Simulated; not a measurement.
# AlAg2: a trial structure relaxed, part 3 of 3

Where does AlAg2 go from the start given, structure listed in a database for this formula (Cmcm, No. 63)?

DFT PBE, scalar-relativistic, plane waves, PAW. The steps go on from the part before.

### 4 A run with other settings

The input, input.yaml:

```yaml
crystal:
  lattice:
    - [4.4542664105, -2.4679397485, 0.0]
    - [4.4542664105, 2.4679397485, 0.0]
    - [0.0, 0.0, 4.616746723]
  atoms:
    - { symbol: Al, position: [0.8174086553, 0.1825913447, 0.75] }
    - { symbol: Al, position: [0.1825913447, 0.8174086553, 0.25] }
    - { symbol: Ag, position: [0.4714425775, 0.8487804496, 0.75] }
    - { symbol: Ag, position: [0.1512195504, 0.5285574225, 0.75] }
    - { symbol: Ag, position: [0.8487804496, 0.4714425775, 0.25] }
    - { symbol: Ag, position: [0.5285574225, 0.1512195504, 0.25] }
basis:
  ecutwfc: 420
kpoints:
  mp_grid: { grid: [10, 10, 8] }
hamiltonian:
  xc: pbe
scf:
  occupations: { method: gaussian, width: 0.1 }
  max_iter: 100
output:
  forces: true
  eigenvalues: true
  stress: true
total_charge: 6
```

Run with:

```sh
> dft run input.yaml --threads 1 --pin off --max-ram 2560MiB --backend cpu --events-out ev --progress --plain --runs-dir out
```

Output, cut to the lines that bear on the results:

```text
Warning: RAYON_NUM_THREADS=1 ignored (pool sized by the plan → 1); use --threads N
[...]
Pseudopotentials: kind: paw
Pseudopotential: Al, paw, valence charge 3, recommended cutoff 420 eV (normal), Al.paw
Pseudopotential: Ag, paw, valence charge 19, recommended cutoff 420 eV (normal), Ag.paw
Functional definition: PBE
[...]
Crystal: 6 atoms, lattice volume = 101.503 Å³
[...]
  atom   3  Ag     0.11993552    -0.10926013     0.00000000
  atom   4  Ag    -0.11993552    -0.10926013     0.00000000
  atom   5  Ag     0.11993552     0.10926013     0.00000000
  atom   6  Ag    -0.11993552     0.10926013     0.00000000
[...]
--- Stress (GPa, compression-positive) ---
       17.297006       0.000000       0.000000
        0.000000      17.228324       0.000000
        0.000000       0.000000      20.854197
  P = ⅓ Tr σ = 18.4598 GPa (184.598 kbar)
--- Band table (eV; the first three rows and the last of 155) ---
[...]
```

It took 50 s on 1 thread of Arm Neoverse V1, shared host; peak memory 0.68 GiB.

### 5 Can this result be trusted?

This run ends as converged. It gives a pressure of 18 GPa, far from the sound run.

In the input, total_charge is 6. The typed charge changes the electron count, so this is no longer the system that was meant.

To undo it: delete total_charge (the default then holds).

| run | ending | energy change | pressure (GPa) | gap (eV) | force (eV/Å) | cycles | time |
| --- | --- | --- | --- | --- | --- | --- | --- |
| step 3 | converged | - | 0.0 | 0.00 | 0.00 | - | 3.8 min |
| altered | converged | not comparable | 18.5 | 0.00 | 0.67 | 10 | 50 s |

A change of charge puts the total energy on another scale; the pressure goes from 0.0 to 18.5 GPa and the largest force goes from 0.00 to 0.67 eV/Å. A charged periodic cell is neutralised by a uniform background, so its energy and pressure also depend on the cell's size.

### 6 Results

The summary covers parts 1 to 3. Changes of volume or cell count from the first structure of part 1.

Formation energies count from the elements, computed with the same settings in runs not shown here.

```
                          quantity                                                                      value
               cell (conventional)  a = 8.909 Å, b = 4.936 Å, c = 4.617 Å, α = 90.00°, β = 90.00°, γ = 90.00°
                       space group                                                              Cmcm (No. 63)
                            volume                                                              16.92 Å³/atom
                   gap on the mesh                                                               none (metal)
formation energy from the elements                                                             -0.083 eV/atom
```

What this shows: The space group stayed Cmcm, and from the first guess the volume went from 16.44 to 16.92 Å³/atom. With -0.08 eV/atom it lies under the elements, which doesn't yet make it stable against other compounds of them.
